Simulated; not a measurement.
**TaO3 under changes of volume**

One of the cells (15.529 Å³/atom); the others are scaled copies at fixed shape and fractional positions:

```
Ta O
1.0
     3.96034    0.00000    0.00000
     0.00000    3.96034    0.00000
     0.00000    0.00000    3.96034
Ta O
1 3
Direct
  0.50000 0.50000 0.50000
  0.50000 0.00000 0.50000
  0.50000 0.50000 0.00000
  0.00000 0.50000 0.50000
```

The cell comes from a database or a generator and needn't be the stable form of this composition.

| Quantity | Value |
| --- | --- |
| Program | unnamed code |
| Functional | LDA |
| Potentials or basis | built-in PAW |
| Cutoff | 420 eV (not typed: the program's choice for these potentials) |
| k mesh | 7 × 7 × 7 |
| Occupations | fermi-dirac, width 0.05 eV |
| Spin | no spin polarisation |

```csv
volume (Å³/atom),energy over the lowest point (meV/atom),pressure (GPa)
14.597,0.83,2.8
14.908,0.00,-1.7
15.218,7.23,-5.7
15.529,21.89,-9.3
15.839,?,?
16.150,70.15,-15.3
16.461,102.42,-17.9
```

Q: What does the run at 15.839 Å³/atom give?

A: Energy over the lowest point 43.05 meV/atom; pressure -12.5 GPa.

Worked out: A Birch-Murnaghan fit of order 3 (a polynomial in V^(-2/3)) to the other rows has its minimum at 14.78 Å³/atom with B0 = V·E''(V) = 210 GPa and B' = 4.4. It gives 43.05 meV/atom at 15.839 Å³/atom, against the run's 43.05, and -dE/dV = -12.5 GPa, against -12.5.

Energies are extrapolated to zero smearing.

Caveats: an odd number of electrons without spin polarisation forces a metal; a magnetic or distorted state may lie lower; the PAW data sets come from PBE, with cores solved anew for the run's functional, which leaves a small shift of forces and pressure.

Timing: 7 timed runs behind this (LDA single point; inputs of 4 atoms) took 0.9 to 1.3 s of wall time each (median 0.95 s), on 2 threads of AMD EPYC 7R13 (Zen 3). Launch command: `dft run input.yaml --threads 2 --pin off --max-ram 5632MiB --backend cpu --events-out ev --progress --plain --runs-dir out`. The hosts were shared, so the times are rough. The program was a development build.
